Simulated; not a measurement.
# KZnF3: trial inputs, part 3 of 3

Aim: change settings of a sound input for KZnF3 at random, sound and unsound, see how each run ends, and step back from each failure until it runs.

DFT PBE, scalar-relativistic, plane waves, PAW for the reference; the trials change it, as their inputs show. Earlier steps stand in the parts before.

These settings were drawn at random to show what each does; none of the numbers is a converged property of the crystal.

The input of step 2, to which the differences refer:

```yaml
crystal:
  lattice:
    - [4.04741679, 0.0, 0.0]
    - [0.0, 4.04741679, 0.0]
    - [0.0, 0.0, 4.04741679]
  atoms:
    - { symbol: K, position: [0.0, 0.0, 0.0] }
    - { symbol: Zn, position: [0.5, 0.5, 0.5] }
    - { symbol: F, position: [0.0, 0.5, 0.5] }
    - { symbol: F, position: [0.5, 0.0, 0.5] }
    - { symbol: F, position: [0.5, 0.5, 0.0] }
basis:
  ecutwfc: 420
kpoints:
  mp_grid: { grid: [4, 4, 4] }
hamiltonian:
  xc: pbe
scf:
  occupations: { method: gaussian, width: 0.1 }
output:
  forces: true
  stress: true
  eigenvalues: true
```

**5. Trial 2, with the task set back**

input.yaml

```yaml
crystal:
  lattice:
    - [4.0542676024, 0.1282217724, 0.0225697457]
    - [0.1282217724, 4.3521953221, -0.2346465559]
    - [0.0225697457, -0.2346465559, 4.2475902336]
  atoms:
    - { symbol: K, position: [0.0, 0.0, 0.0] }
    - { symbol: Zn, position: [0.5, 0.5, 0.5] }
    - { symbol: F, position: [0.0, 0.5, 0.5] }
    - { symbol: F, position: [0.5, 0.0, 0.5] }
    - { symbol: F, position: [0.5, 0.5, 0.0] }
basis:
  ecutwfc: 360
kpoints:
  mp_grid: { kspacing: 0.89 }
hamiltonian:
  xc: lda
scf:
  occupations: { method: cold, width: 0.026 }
  mixing: { algorithm: msr1, beta: 0.38, ndim: 3, preconditioner: kerker }
  max_iter: 55
output:
  forces: true
  stress: true
  eigenvalues: true
```

The run is started by

```sh
> dft run input.yaml --threads 1 --pin off --max-ram 1331MiB --backend cpu --events-out ev --progress --plain --runs-dir out
```

Standard output:

```text
Warning: basis.ecutwfc = 360 eV is below the records' recommended 420 eV, and the density's cutoff is lower with it unless basis.ecutrho_ratio is high enough to keep the records' density cutoff: compare with a run at a higher cutoff
Warning: RAYON_NUM_THREADS=1 ignored (pool sized by the plan → 1); use --threads N
Engine: dft, x86_64-unknown-linux-gnu
Pseudopotentials: kind: paw
Pseudopotential: K, paw, valence charge 9, recommended cutoff 420 eV (normal), K.paw
Pseudopotential: Zn, paw, valence charge 12, recommended cutoff 420 eV (normal), Zn.paw
Pseudopotential: F, paw, valence charge 7, recommended cutoff 420 eV (normal), F.paw
Functional definition: SPW92
  exchange = slater_x
  correlation = pw_c
Crystal: 5 atoms, lattice volume = 74.652 Å³
Basis set: ecut = 360 eV, 1159 PW (Γ)
Bands: 26, of which v1, the nominal top of the filled ones, is band 21 counted from 1 (20 counted from 0)
Symmetry: 2 space group operations
Space group: P-1 (ITA 2), of the structure as read, at distance tolerance 4.2e-5 Å
k-points: 8
Non-local potential: K, projectors of the file, l = 0: 3, l = 1: 2, l = 2: 2
Non-local potential: Zn, projectors of the file, l = 0: 2, l = 1: 2, l = 2: 3, l = 3: 1
Non-local potential: F, projectors of the file, l = 0: 2, l = 1: 2, l = 2: 1
PAW form: soft (Blöchl's): semilocal exchange-correlation on the pseudo side does not see the compensation charge
PAW frozen core: K, regenerated for the run's functional, and the local potential with it (the file was generated under x = pbe(κ = 0.804, μ = 0.2195149727645171), c = pbe(β = 0.06672455060314922))
PAW frozen core: Zn, regenerated for the run's functional, and the local potential with it (the file was generated under x = pbe(κ = 0.804, μ = 0.2195149727645171), c = pbe(β = 0.06672455060314922))
PAW frozen core: F, regenerated for the run's functional, and the local potential with it (the file was generated under x = pbe(κ = 0.804, μ = 0.2195149727645171), c = pbe(β = 0.06672455060314922))
PAW one-centre angular grid: K, 110 points (default); XC on 64 Gauss nodes
PAW one-centre angular grid: Zn, 590 points (default); XC on 64 Gauss nodes
PAW one-centre angular grid: F, 110 points (default); XC on 64 Gauss nodes
Initial density: superposition of atomic densities (neutral atoms: chi_scale 0, normalization atom), corrected by the library's trained network
Initial wavefunctions: pseudopotential atomic-orbital guess
Functional: x = slater, c = lda
SCF iter   1: F=—  HF=-7127.607854 eV  |F-HF|=—  |Δ(HF+E_count)|=         —  Δρ=2.30e-2  dr2=2.43e-1  ethr=1.77e-3  ⟨swp⟩=8.0  Hψ=1017  notcnv=0
SCF iter   2: F=—  HF=-7127.542118 eV  |F-HF|=—  |Δ(HF+E_count)|=   6.57e-2  S|Δr|=    0.00e0  Δρ=6.28e-3  dr2=2.22e-2  ethr=5.78e-4  ⟨swp⟩=2.5  Hψ=412  notcnv=0  defer=5
SCF iter   3: F=—  HF=-7127.537126 eV  |F-HF|=—  |Δ(HF+E_count)|=   4.99e-3  S|Δr|=    0.00e0  Δρ=2.45e-3  dr2=2.69e-3  ethr=5.29e-5  ⟨swp⟩=2.0  Hψ=311  notcnv=0
automatic band count: iteration 3 solves 25 bands in place of 26: the levels show a gap, and the empty bands left out lie too high to hold charge; the band table lists the bands solved (type scf.n_extra_bands for more)
SCF iter   4: F=—  HF=-7127.536860 eV  |F-HF|=—  |Δ(HF+E_count)|=   2.66e-4  S|Δr|=    0.00e0  Δρ=6.84e-4  dr2=2.24e-4  ethr=6.41e-6  ⟨swp⟩=2.1  Hψ=314  notcnv=0
SCF iter   5: F=—  HF=-7127.536838 eV  |F-HF|=—  |Δ(HF+E_count)|=   2.22e-5  S|Δr|=    0.00e0  Δρ=3.00e-4  dr2=7.24e-5  ethr=5.33e-7  ⟨swp⟩=2.0  Hψ=358  notcnv=0
SCF iter   6: F=—  HF=-7127.536820 eV  |F-HF|=—  |Δ(HF+E_count)|=   1.81e-5  S|Δr|=    0.00e0  Δρ=1.63e-4  dr2=2.38e-5  ethr=1.72e-7  ⟨swp⟩=2.0  Hψ=296  notcnv=0
SCF iter   7: F=—  HF=-7127.536826 eV  |F-HF|=—  |Δ(HF+E_count)|=   6.33e-6  S|Δr|=    0.00e0  Δρ=8.68e-5  dr2=7.54e-6  ethr=5.66e-8  ⟨swp⟩=2.5  Hψ=345  notcnv=0
SCF iter   8: F=—  HF=-7127.536826 eV  |F-HF|=—  |Δ(HF+E_count)|=   6.79e-7  S|Δr|=    0.00e0  Δρ=7.70e-5  dr2=3.59e-6  ethr=1.79e-8  ⟨swp⟩=2.0  Hψ=351  notcnv=0
SCF iter   9: F=—  HF=-7127.536825 eV  |F-HF|=—  |Δ(HF+E_count)|=   1.02e-6  S|Δr|=    0.00e0  Δρ=2.23e-5  dr2=7.29e-7  ethr=8.56e-9  ⟨swp⟩=2.0  Hψ=350  notcnv=0
SCF iter  10: F=—  HF=-7127.536824 eV  |F-HF|=—  |Δ(HF+E_count)|=   2.67e-7  S|Δr|=    0.00e0  Δρ=1.38e-5  dr2=1.77e-7  ethr=1.74e-9  ⟨swp⟩=2.9  Hψ=377  notcnv=0
SCF iter  11: F=—  HF=-7127.536824 eV  |F-HF|=—  |Δ(HF+E_count)|=  9.30e-10  S|Δr|=    0.00e0  Δρ=1.38e-5  dr2=8.04e-8  ethr=2.38e-10  ⟨swp⟩=4.6  Hψ=731  notcnv=0
SCF iter  12: F=-7127.536824 eV  HF=-7127.536824 eV  |F-HF|=1.01e-9  |Δ(HF+E_count)|=   5.74e-8  S|Δr|=    0.00e0  Δρ=3.50e-6  dr2=1.07e-8  ethr=1.91e-10  ⟨swp⟩=4.0  Hψ=617  notcnv=0
SCF 1 converged in 12 iterations: F = -7127.536824 eV  dr2 = 1.07e-8
SCF converged after 12 iterations
Stability not checked: this state was not tested for a lower state beside it, because cold or Methfessel-Paxton smearing, or corrected tetrahedra, fill the levels in a way that the test cannot read (fill_not_monotonic; see scf.lower_state_search)
Free energy (F): -7127.536824 eV
Harris-Foulkes:  -7127.536824 eV  (|F-HF|=1.01e-9)
Internal energy: -7127.536824 eV  (E = F + TS)
E sigma→0 (E₀):  -7127.536824 eV
Fermi energy:    3.765653 eV
Step filling:    the computed levels leave a gap of 3.1852 eV = 122.5 smearing widths at the electron count; against every level under it full and every level over it empty, smearing changes F+E_penalty+E_count by +0.00e0 meV and its σ→0 estimate by +0.00e0 meV
--- Per-component energies (eV) ---
  E_band       = -212.855181
  E_kinetic    = 999.845222
  E_local      = -4231.232613  (includes V_loc(G=0)·N_el)
  E_nonlocal   = 863.901525
  E_hartree    = 1656.745576
  E_xc         = -499.856196
  E_vxc        = -516.878387  (∫ρ·V_xc dr)
  E_paw        = -3068.046121  (= ΣΔE_a)
  E_vpaw       = -641.992956  (= ΣTr[D̂ρ^β])
  E_aug_tail   = 0.011450  (compensation charges beyond the density's cutoff)
  E_ewald      = -2851.060064
  E_core_change = 2.154396  (= ΣΔE_core)
  E_smearing   = -0.000000  (= −TS)
  E_closure    = 0.000000  (closes the sum)
  Σ components = -7127.536824   (vs F -7127.536824, Δ=0.00e0)
--- Forces (eV/Å), atoms counted from 1 ---
  atom   1  K      0.00000000     0.00000000     0.00000000
  atom   2  Zn     0.00000000     0.00000000     0.00000000
  atom   3  F      0.00000000     0.00000000     0.00000000
  atom   4  F      0.00000000     0.00000000     0.00000000
  atom   5  F      0.00000000     0.00000000     0.00000000
  max |Σ_I F_I| component: 0.00e0 eV/Å
--- Stress (GPa, compression-positive) ---
       -9.251222      -1.778168      -0.405888
       -1.778168     -11.587320       3.292768
       -0.405888       3.292768     -11.209387
  P = ⅓ Tr σ = -10.6826 GPa (-106.826 kbar)
--- Band table (eV; the first three rows and the last of 8) ---
  k-point 0: bands = ["-24.1254", "-18.3531", "-17.7029", "-17.4318", "-7.8634", "-7.7824", "-7.7709", "-1.4909", "-1.4043", "-1.3788", "-1.3353", "-1.1943", "-1.1734", "-1.0648", "-0.8932", "0.5957", "0.6633", "0.7807", "0.9175", "1.0932", "1.2813", "5.3399", "10.8086", "10.9083", "11.1748"]
  k-point 1: bands = ["-24.1135", "-18.2938", "-17.6949", "-17.4893", "-7.8152", "-7.7901", "-7.7427", "-2.6404", "-1.5640", "-1.5384", "-1.3861", "-1.3661", "-1.1174", "-0.8852", "-0.0732", "0.4780", "0.5987", "0.7191", "0.9335", "0.9836", "1.0303", "7.8119", "9.9256", "11.6850", "12.7323"]
  k-point 2: bands = ["-24.1153", "-18.3192", "-17.6745", "-17.4940", "-7.8071", "-7.7787", "-7.7483", "-2.3912", "-1.5119", "-1.5018", "-1.4113", "-1.3562", "-1.0821", "-1.0678", "-0.1248", "0.5169", "0.5469", "0.6944", "0.8524", "1.0435", "1.0801", "7.6622", "9.8025", "11.5520", "12.9243"]
  k-point 7: bands = ["-24.0961", "-18.1623", "-17.7078", "-17.4684", "-7.9586", "-7.9233", "-7.8817", "-3.4427", "-2.6601", "-2.3804", "-1.9455", "-1.8776", "-1.7192", "0.4767", "0.5299", "0.6109", "1.2431", "1.3176", "1.3955", "1.9785", "2.1546", "9.8760", "10.5798", "10.8143", "11.0574"]
```

It took 3.3 s on 1 thread of an x86-64 CPU, shared host; peak memory 0.3 GiB.

The run converges in 12 SCF iterations on 8 irreducible k-points: pressure -10.68 GPa, gap between the k-points 3.19 eV. It warns that the cutoff lies under the recommended one.

**6. Trial 3**

Edit input.yaml of step 2 so:

```diff
@@ -17,2 +17,3 @@
   xc: pbe
+  hubbard: { sites: [{ species: Zn, l: d, u_eff: 1.0 }] }
 scf:
```

The run is started by

```sh
> dft run input.yaml --threads 1 --pin off --max-ram 1331MiB --backend cpu --events-out ev --progress --plain --runs-dir out
```

Standard output, shortened:

```text
Warning: RAYON_NUM_THREADS=1 ignored (pool sized by the plan → 1); use --threads N
K: projections on atomic orbitals take those of the free atom [Ne] 3s2 3p6 4s1, of charge +0.00 (hamiltonian.pseudopotentials.projection_atoms); the dataset's partial waves leave at most 2.3e-7 of an orbital's norm unspanned inside its sphere
[...]
  atom   3  F      0.00000000     0.00000000    -0.00000000
  atom   4  F      0.00000000    -0.00000000    -0.00000000
  atom   5  F      0.00000000    -0.00000000     0.00000000
[...]
--- Stress (GPa, compression-positive) ---
        4.748798      -0.000000       0.000000
        0.000000       4.748798      -0.000000
        0.000000       0.000000       4.748798
  P = ⅓ Tr σ = 4.7488 GPa (47.488 kbar)
--- Band table (eV; the first three rows and the last of 10) ---
[... band rows left out ...]
[...]
Occupation matrices written to <dir>
```

It took 6 s on 1 thread of an x86-64 CPU, shared host; peak memory 0.34 GiB.

The run converges in 9 SCF iterations on 10 irreducible k-points: pressure 4.75 GPa, gap between the k-points 4.05 eV. Under a U the state reached may not be the lowest.

**7. Trial 4**

Edit input.yaml of step 2 so:

```diff
@@ -11,4 +11,5 @@
     - { symbol: F, position: [0.5, 0.5, 0.0] }
+total_charge: -1
 basis:
-  ecutwfc: 420
+  ecutwfc: 290
 kpoints:
@@ -16,5 +17,6 @@
 hamiltonian:
-  xc: pbe
+  xc: pbesol
 scf:
-  occupations: { method: gaussian, width: 0.1 }
+  occupations: { method: methfessel_paxton, width: 0.14 }
+  max_iter: 40
 output:
```

The run is started by

```sh
> dft run input.yaml --threads 1 --pin off --max-ram 1331MiB --backend cpu --events-out ev --progress --plain --runs-dir out
```

Standard output, shortened:

```text
Warning: basis.ecutwfc = 290 eV is below the records' recommended 420 eV, and the density's cutoff is lower with it unless basis.ecutrho_ratio is high enough to keep the records' density cutoff: compare with a run at a higher cutoff
Warning: RAYON_NUM_THREADS=1 ignored (pool sized by the plan → 1); use --threads N
[...]
Pseudopotentials: kind: paw
Pseudopotential: K, paw, valence charge 9, recommended cutoff 420 eV (normal), K.paw
Pseudopotential: Zn, paw, valence charge 12, recommended cutoff 420 eV (normal), Zn.paw
[...]
Fermi energy:    11.257039 eV
[...]
--- Forces (eV/Å), atoms counted from 1 ---
  atom   1  K     -0.00000000     0.00000000     0.00000000
  atom   2  Zn     0.00000000    -0.00000000    -0.00000000
  atom   3  F      0.00000000    -0.00000000    -0.00000000
  atom   4  F      0.00000000    -0.00000000    -0.00000000
  atom   5  F      0.00000000    -0.00000000     0.00000000
[...]
--- Stress (GPa, compression-positive) ---
       10.250530       0.000000       0.000000
       -0.000000      10.250530       0.000000
        0.000000       0.000000      10.250530
  P = ⅓ Tr σ = 10.2505 GPa (102.505 kbar)
--- Band table (eV; the first three rows and the last of 10) ---
[... band rows left out ...]
[...]
```

Wall time 2.8 s (1 thread of an x86-64 CPU, shared host); peak memory 0.31 GiB.

The run converges in 9 SCF iterations on 10 irreducible k-points: pressure 10.25 GPa (with the neutralising background of the charged cell), no gap on the mesh. It warns that the cutoff lies under the recommended one.

**8. Results**

What follows sums up all 3 parts.

| trial | keys drawn | first outcome | set back | last run, energy against the reference (per atom) | its CPU time |
| --- | --- | --- | --- | --- | --- |
| 1 | the structure, the wavefunction cutoff, the mixing, the occupations, the functional | converged | none | n/a | 4 s |
| 2 | the structure, the wavefunction cutoff, the k-points, the mixing, the occupations, the spin settings, the task, the functional | not converged | the task | n/a | 3 s |
| 3 | the Hubbard term | converged | none | n/a | 5.9 s |
| 4 | the charge, the wavefunction cutoff, the SCF limits, the occupations, the functional | converged | none | n/a | 2.7 s |

Of the 4 drawn inputs in this table 3 converged at once. Energies (at zero smearing) are compared only where functional, U, dispersion, potentials, charge, fields and number of atoms are the reference's. The inputs are trials, many of them unsound on purpose. Their numbers show the effect of the settings and aren't properties of the material.
